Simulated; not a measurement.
**WSe2: random displacements**

The task, for WSe2: compute energies and forces of randomly disturbed cells.

Method: DFT PBE, scalar-relativistic, plane waves, PAW.

### 1 The system as given

The structure is hexagonal, space group P6_3/mmc (No. 194). Conventional cell: a = 3.290 Å, b = 3.290 Å, c = 12.970 Å, α = 90.00°, β = 90.00°, γ = 120.00°. Around W (site symmetry -6m2) lie 6 Se at 2.53 Å. Around Se (site symmetry 3m) lie 3 W at 2.53 Å.

Coordinates:

```cif
data_structure
_symmetry_space_group_name_H-M 'P6_3/mmc'
_symmetry_Int_Tables_number 194
_cell_length_a 3.2900
_cell_length_b 3.2900
_cell_length_c 12.9700
_cell_angle_alpha 90.000
_cell_angle_beta 90.000
_cell_angle_gamma 120.000
_cell_volume 121.58
loop_
_atom_site_label
_atom_site_type_symbol
_atom_site_symmetry_multiplicity
_atom_site_Wyckoff_symbol
_atom_site_fract_x
_atom_site_fract_y
_atom_site_fract_z
_atom_site_occupancy
W1 W 2 c 0.33333 0.66667 0.25000 1
Se1 Se 4 f 0.33333 0.66667 0.62100 1
```

No relaxation comes first: the listed cell is the starting point.

### 2 Zero of energy

Reference values: F = -42649.2090 eV; pressure 3.71 GPa; largest force 0.169 eV/Å; gap on the mesh 0.97 eV. It was computed beforehand with the settings of the runs below.

### 3 Next: random displacements

All atoms are moved at random with no net shift, in some cells together with a random strain.

### 4 At rms move = 0.396 Å

input.yaml

```yaml
crystal:
  lattice:
    - [3.2314330207, -0.0115198158, 0.033829106]
    - [-1.6256929634, 2.8198883639, -0.0015593013]
    - [0.13336283, 0.0698989398, 13.0047860423]
  atoms:
    - { symbol: W, position: [0.3492711784, 0.8220547821, 0.2351479561] }
    - { symbol: W, position: [0.6512472744, 0.3634940419, 0.7745096032] }
    - { symbol: Se, position: [0.3406296261, 0.6356585824, 0.6165992773] }
    - { symbol: Se, position: [0.6177716727, 0.410789224, 0.1257923013] }
    - { symbol: Se, position: [0.3893359618, 0.5571766378, 0.8796442287] }
    - { symbol: Se, position: [0.6517442867, 0.2108267317, 0.3683066334] }
basis:
  ecutwfc: 420
kpoints:
  mp_grid: { grid: [12, 12, 2] }
hamiltonian:
  xc: pbe
scf:
  occupations: { method: gaussian, width: 0.05 }
output:
  forces: true
  stress: true
  eigenvalues: true
```

Launch:

```bash
$ dft run input.yaml --threads 2 --pin off --max-ram 5120MiB --backend cpu --events-out ev --progress --plain --runs-dir out
```

What it wrote, shortened:

```text
Warning: RAYON_NUM_THREADS=2 ignored (pool sized by the plan → 2); use --threads N
[...]
Pseudopotentials: kind: paw
Pseudopotential: W, paw, valence charge 14, recommended cutoff 420 eV (normal), W.paw
Pseudopotential: Se, paw, valence charge 16, recommended cutoff 420 eV (normal), Se.paw
Functional definition: PBE
[...]
Crystal: 6 atoms, lattice volume = 118.243 Å³
Basis set: ecut = 420 eV, 2363 PW (Γ), exchange–correlation on 48×48×180 points (8 copies of the dense FFT grid, shifted against one another)
Bands: 56, of which v1, the nominal top of the filled ones, is band 46 counted from 1 (45 counted from 0)
Symmetry: 1 space group operations
Space group: P1 (ITA 1), of the structure as read, at distance tolerance 4.9e-5 Å
k-points: 148 of 288 (time reversal used)
[...]
SCF iter   1: F=—  HF=-42638.893591 eV  |F-HF|=—  |Δ(HF+E_count)|=         —  Δρ=7.88e-3  dr2=2.35e-1  ethr=1.77e-3  ⟨swp⟩=6.1  Hψ=29694  notcnv=0  defer=27
[...]
SCF iter   7: F=-42638.875408 eV  HF=-42638.875408 eV  |F-HF|=6.05e-9  |Δ(HF+E_count)|=   1.64e-7  Δρ=4.39e-6  dr2=3.09e-8  ethr=1.09e-10  ⟨swp⟩=10.6  Hψ=35923  notcnv=0
[...]
SCF converged after 7 iterations
Free energy (F): -42638.875408 eV
[...]
E sigma→0 (E₀):  -42638.873896 eV
Entropy (-TS):   -0.003024 eV (-0.504 meV/atom)
Fermi energy:    14.013068 eV
[...]
--- Forces (eV/Å), atoms counted from 1 ---
  atom   1  W     -1.76089155    -8.67061762    -0.90512462
  atom   2  W     15.39057754    -8.66287507   -21.47408334
  atom   3  Se     0.08817030     0.42527409     1.99669721
  atom   4  Se     0.77954531     3.49243907    -6.40821323
  atom   5  Se   -15.53188804     8.25485339    19.34485597
  atom   6  Se     1.03447582     5.16093525     7.44585869
[...]
--- Stress (GPa, compression-positive) ---
       34.746661     -10.273324     -27.326287
      -10.273323      27.398944      19.038738
      -27.326289      19.038740      62.325698
  P = ⅓ Tr σ = 41.4904 GPa (414.904 kbar)
--- Band table (eV; the first three rows and the last of 148) ---
[...]
```

It took 47 s on 2 threads of Arm Neoverse V1, shared host; peak memory 0.86 GiB.

### 5 Point rms move = 0.051 Å

input.yaml

```yaml
crystal:
  lattice:
    - [3.1885979658, -0.0769853128, -0.0970856359]
    - [-1.6609702195, 2.8766543612, 0.0235895101]
    - [-0.3827359544, -0.1135904383, 13.473737283]
  atoms:
    - { symbol: W, position: [0.3330580016, 0.6653981925, 0.2461249473] }
    - { symbol: W, position: [0.6744579494, 0.3471493122, 0.7540441409] }
    - { symbol: Se, position: [0.3508405795, 0.6727930703, 0.619424172] }
    - { symbol: Se, position: [0.6544237785, 0.3181062848, 0.1218224628] }
    - { symbol: Se, position: [0.3321058037, 0.6776068275, 0.8800299357] }
    - { symbol: Se, position: [0.6551138875, 0.3189463128, 0.3785543412] }
basis:
  ecutwfc: 420
kpoints:
  mp_grid: { grid: [12, 12, 2] }
hamiltonian:
  xc: pbe
scf:
  occupations: { method: gaussian, width: 0.05 }
output:
  forces: true
  stress: true
  eigenvalues: true
```

Launch:

```bash
$ dft run input.yaml --threads 2 --pin off --max-ram 5120MiB --backend cpu --events-out ev --progress --plain --runs-dir out
```

What it wrote, shortened:

```text
Warning: RAYON_NUM_THREADS=2 ignored (pool sized by the plan → 2); use --threads N
[...]
[... 4 set-up lines as earlier in the session ...]
[...]
Crystal: 6 atoms, lattice volume = 121.749 Å³
Basis set: ecut = 420 eV, 2397 PW (Γ), exchange–correlation on 48×48×192 points (8 copies of the dense FFT grid, shifted against one another)
Bands: 56, of which v1, the nominal top of the filled ones, is band 46 counted from 1 (45 counted from 0)
[... 1 set-up line as earlier in the session ...]
Space group: P1 (ITA 1), of the structure as read, at distance tolerance 5.0e-5 Å
k-points: 148 of 288 (time reversal used)
[...]
SCF iter   1: F=—  HF=-42648.627594 eV  |F-HF|=—  |Δ(HF+E_count)|=         —  Δρ=4.83e-3  dr2=1.11e-2  ethr=1.77e-3  ⟨swp⟩=6.4  Hψ=29765  notcnv=0  defer=11
[...]
SCF iter   9: F=-42648.639315 eV  HF=-42648.639315 eV  |F-HF|=3.64e-10  |Δ(HF+E_count)|=   2.19e-8  Δρ=1.51e-6  dr2=4.28e-9  ethr=1.09e-10  ⟨swp⟩=8.8  Hψ=29913  notcnv=0
[...]
SCF converged after 9 iterations
Free energy (F): -42648.639315 eV
[...]
E sigma→0 (E₀):  -42648.639315 eV
Fermi energy:    13.214320 eV
[...]
--- Forces (eV/Å), atoms counted from 1 ---
  atom   1  W      0.35192547    -0.27425320     1.66638334
  atom   2  W     -0.54271655    -0.69075998    -1.78778650
  atom   3  Se    -0.83550762     0.08282208     1.37806043
  atom   4  Se    -0.99989111    -0.12072653    -0.62814909
  atom   5  Se     1.38771252     0.60440352     0.39295600
  atom   6  Se     0.63847791     0.39851346    -1.02147274
[...]
--- Stress (GPa, compression-positive) ---
        8.936862       4.925015       8.984516
        4.925015       3.627479       2.367461
        8.984517       2.367461      -1.597242
  P = ⅓ Tr σ = 3.6557 GPa (36.557 kbar)
--- Band table (eV; the first three rows and the last of 148) ---
[...]
```

Run time: 56 s. Hardware: 2 threads of Arm Neoverse V1, shared host; peak memory 0.88 GiB.

### 6 At rms move = 0.054 Å

input.yaml

```yaml
crystal:
  lattice:
    - [3.2899984505, 0.0, 0.0]
    - [-1.6449992252, 2.8492222365, 0.0]
    - [0.0, 0.0, 12.97]
  atoms:
    - { symbol: W, position: [0.3372178186, 0.6601644017, 0.2543194314] }
    - { symbol: W, position: [0.6572163416, 0.3377361376, 0.7472475234] }
    - { symbol: Se, position: [0.34779553, 0.683025618, 0.6244043106] }
    - { symbol: Se, position: [0.6594705195, 0.3285166216, 0.1220357321] }
    - { symbol: Se, position: [0.3244594486, 0.6565377189, 0.8743591804] }
    - { symbol: Se, position: [0.6738403417, 0.3340195021, 0.3776338221] }
basis:
  ecutwfc: 420
kpoints:
  mp_grid: { grid: [12, 12, 2] }
hamiltonian:
  xc: pbe
scf:
  occupations: { method: gaussian, width: 0.05 }
output:
  forces: true
  stress: true
  eigenvalues: true
```

Launch:

```bash
$ dft run input.yaml --threads 2 --pin off --max-ram 5120MiB --backend cpu --events-out ev --progress --plain --runs-dir out
```

What it wrote, shortened:

```text
Warning: RAYON_NUM_THREADS=2 ignored (pool sized by the plan → 2); use --threads N
[...]
[... 4 set-up lines as earlier in the session ...]
[...]
Crystal: 6 atoms, lattice volume = 121.580 Å³
Basis set: ecut = 420 eV, 2419 PW (Γ), exchange–correlation on 48×48×180 points (8 copies of the dense FFT grid, shifted against one another)
Bands: 56, of which v1, the nominal top of the filled ones, is band 46 counted from 1 (45 counted from 0)
[... 2 set-up lines as earlier in the session ...]
k-points: 148 of 288 (time reversal used)
[...]
SCF iter   1: F=—  HF=-42649.008633 eV  |F-HF|=—  |Δ(HF+E_count)|=         —  Δρ=4.34e-3  dr2=6.33e-3  ethr=1.77e-3  ⟨swp⟩=6.2  Hψ=29577  notcnv=0  defer=5
[...]
SCF iter   8: F=-42649.021126 eV  HF=-42649.021126 eV  |F-HF|=6.58e-9  |Δ(HF+E_count)|=   1.81e-8  Δρ=2.34e-6  dr2=1.05e-8  ethr=1.09e-10  ⟨swp⟩=7.9  Hψ=29665  notcnv=0
[...]
SCF converged after 8 iterations
Free energy (F): -42649.021126 eV
[...]
E sigma→0 (E₀):  -42649.021126 eV
Fermi energy:    13.527413 eV
[...]
--- Forces (eV/Å), atoms counted from 1 ---
  atom   1  W     -0.34595522     0.27284915    -1.75553063
  atom   2  W      0.89949162    -0.02717744     0.94891992
  atom   3  Se    -0.61125202    -0.34739138    -1.69708113
  atom   4  Se     0.31824719    -0.05492408     0.32782077
  atom   5  Se    -0.28112863     0.36812518     0.77230179
  atom   6  Se     0.02059743    -0.21148137     1.40356566
[...]
--- Stress (GPa, compression-positive) ---
        5.877648      -0.737263      -0.000350
       -0.737263       5.609907       1.155180
       -0.000350       1.155180       9.905018
  P = ⅓ Tr σ = 7.1309 GPa (71.309 kbar)
--- Band table (eV; the first three rows and the last of 148) ---
[...]
```

It took 55 s on 2 threads of Arm Neoverse V1, shared host; peak memory 0.88 GiB.

### 7 Point rms move = 0.202 Å

input.yaml

```yaml
crystal:
  lattice:
    - [3.3762403909, 0.05260655, 0.1273732282]
    - [-1.6425615867, 2.8490590538, -0.0787165092]
    - [0.5021372486, -0.0684178778, 13.1942822651]
  atoms:
    - { symbol: W, position: [0.3221470496, 0.6758308763, 0.234706968] }
    - { symbol: W, position: [0.5707776675, 0.3017088514, 0.7581907699] }
    - { symbol: Se, position: [0.3718993105, 0.6679446955, 0.6293604634] }
    - { symbol: Se, position: [0.641692282, 0.2956531894, 0.1179704334] }
    - { symbol: Se, position: [0.3345734563, 0.6837128938, 0.8812312955] }
    - { symbol: Se, position: [0.7589102341, 0.3751494936, 0.3785400698] }
basis:
  ecutwfc: 420
kpoints:
  mp_grid: { grid: [12, 12, 2] }
hamiltonian:
  xc: pbe
scf:
  occupations: { method: gaussian, width: 0.05 }
output:
  forces: true
  stress: true
  eigenvalues: true
```

Launch:

```bash
$ dft run input.yaml --threads 2 --pin off --max-ram 5120MiB --backend cpu --events-out ev --progress --plain --runs-dir out
```

What it wrote, shortened:

```text
[...]
SCF converged after 9 iterations
Free energy (F): -42647.078933 eV
[...]
E sigma→0 (E₀):  -42647.078933 eV
Fermi energy:    12.562484 eV
[...]
--- Forces (eV/Å), atoms counted from 1 ---
  atom   1  W      1.19365727    -0.78943305     3.54561344
  atom   2  W      5.08657980     1.45092899    -1.60802437
  atom   3  Se    -1.99599458    -0.89139830    -0.64403552
  atom   4  Se     0.81676199     1.50707585    -2.08886313
  atom   5  Se    -3.07133945    -0.55314189     2.12635870
  atom   6  Se    -2.02964644    -0.72402869    -1.33106402
[...]
--- Stress (GPa, compression-positive) ---
       -0.667563      -5.772750      -8.962969
       -5.772750       5.601019      -3.959584
       -8.962969      -3.959583       8.375895
  P = ⅓ Tr σ = 4.4365 GPa (44.365 kbar)
--- Band table (eV; the first three rows and the last of 148) ---
[...]
```

It took 63 s on 2 threads of Arm Neoverse V1, shared host; peak memory 0.9 GiB.

### 8 rms move = 0.358 Å

input.yaml

```yaml
crystal:
  lattice:
    - [3.5175609451, 0.0661527204, -0.2346710684]
    - [-1.7014905361, 2.8129445048, 0.0742763777]
    - [-0.9251322768, -0.1960104242, 12.4814704581]
  atoms:
    - { symbol: W, position: [0.38246668, 0.6911134389, 0.2601708269] }
    - { symbol: W, position: [0.6179772602, 0.3667165933, 0.7276012495] }
    - { symbol: Se, position: [0.4480047431, 0.5930934088, 0.6231445072] }
    - { symbol: Se, position: [0.6802684329, 0.4042080223, 0.1336119239] }
    - { symbol: Se, position: [0.2298046805, 0.6244398073, 0.8580026142] }
    - { symbol: Se, position: [0.6414782034, 0.3204287294, 0.3974688783] }
basis:
  ecutwfc: 420
kpoints:
  mp_grid: { grid: [12, 12, 2] }
hamiltonian:
  xc: pbe
scf:
  occupations: { method: gaussian, width: 0.05 }
output:
  forces: true
  stress: true
  eigenvalues: true
  write_density: true
  write_potential: true
  elf: true
  volumetric_format: npy
```

Launch:

```bash
$ dft run input.yaml --threads 2 --pin off --max-ram 5120MiB --backend cpu --events-out ev --progress --plain --runs-dir out
```

What it wrote, shortened:

```text
[...]
SCF converged after 9 iterations
Free energy (F): -42633.369807 eV
[...]
E sigma→0 (E₀):  -42633.368168 eV
Entropy (-TS):   -0.003277 eV (-0.546 meV/atom)
Fermi energy:    13.102111 eV
[...]
--- Forces (eV/Å), atoms counted from 1 ---
  atom   1  W     -2.19850199     0.39285902    -0.04744792
  atom   2  W     25.97131800   -23.83468241    41.48502785
  atom   3  Se   -29.63776738    22.25748892   -43.28682332
  atom   4  Se     0.05668579    -0.92075613    -1.01265328
  atom   5  Se     3.65891778     1.58094917     2.12150370
  atom   6  Se     2.14933839     0.52415203     0.74040676
[...]
--- Stress (GPa, compression-positive) ---
       38.688332     -24.272600      59.868407
      -24.272598      25.194938     -29.629663
       59.868406     -29.629665      80.174388
  P = ⅓ Tr σ = 48.0192 GPa (480.192 kbar)
--- Band table (eV; the first three rows and the last of 148) ---
[...]
```

Run time: 80 s. Hardware: 2 threads of Arm Neoverse V1, shared host; peak memory 0.88 GiB.

Density in a lattice plane of the grid's cell (edges 3.29 and 12.52 Å, at 0.641 of the third edge), which holds W and Se.

Ten even steps from '0' (0.02 e/Å³) to '9' (35.78 e/Å³):
```
000000
000000
000000
000000
001100
001100
000000
000000
000000
000000
000000
019100
000000
000000
000000
000000
005200
002100
000000
000000
```
Columns run along the first of these edges and rows up along the second, over one cell in 6 and 20 even steps from the bottom left corner. Atoms in the plane (fractional): W at (0.37, 0.73), Se at (0.40, 0.13), Se at (0.32, 0.40).

ELF in the same plane.

Ten even steps from ' ' (0.02) to '@' (0.88):
```
::      ::==
++..  ..==**
==....::==**
::::==----==
..##==##::--
::++****==##
++..--**%%%%
**..++%%%%%%
--    --####
..**##--    
**@@@@@@==  
##**..##**::
**%%**%%**::
::======--==
--::::::--++
--######++..
**%%--++%%--
==@@##%%%%::
..%%@@@@##  
    ::::    
```
Columns run along the first of these edges and rows up along the second, over one cell in 6 and 20 even steps from the bottom left corner. Atoms in the plane (fractional): W at (0.37, 0.73), Se at (0.40, 0.13), Se at (0.32, 0.40).

Both are smooth fields of the valence electrons: close to the nuclei they are not physical.

Maxima of ELF outside the ion cores: 0.90 beside Se, off the lines to its neighbours, 0.9 Å from Se; 0.80 on the Se–W line, 0.8 Å from Se.

### 9 The scan collected

All points in order; energies are free energies above the reference cell:

```csv
rms move (Å),ΔE (meV/atom),largest force (eV/Å),shortest distance (Å),pressure (GPa),gap on the mesh (eV)
0.000,0.0,0.17,2.53,3.7,0.97
0.051,94.9,1.99,2.39,3.7,0.89
0.054,31.3,1.84,2.45,7.1,0.90
0.202,355.0,5.53,2.33,4.4,0.41
0.358,2639.9,56.99,1.66,48.0,0.00
0.396,1722.3,27.80,1.86,41.5,0.00
```

Where the gap reads zero, the mesh chosen for the insulator is on the coarse side.

### 10 Summary of results

| quantity | value |
| --- | --- |
| costliest cell | 2639.9 meV/atom at an rms move of 0.358 Å |

The cost runs from 31.3 to 2639.9 meV/atom. Energy over the square of the rms move lies between 8.7 and 36.5 eV/Å² per atom; a harmonic solid under isotropic random moves would keep it roughly constant, while strain and close contacts change it. The gap on the mesh, 0.97 eV at the start, reads zero at rms move = 0.358. Spin-orbit coupling is left out, which matters for the bands of W. Layers here are held mostly by dispersion, which this level lacks, so their spacing and the stiffness across them are unreliable there. Where forces pass 15 eV/Å atoms stand far too close, the PAW spheres overlap strongly and those numbers are rough.
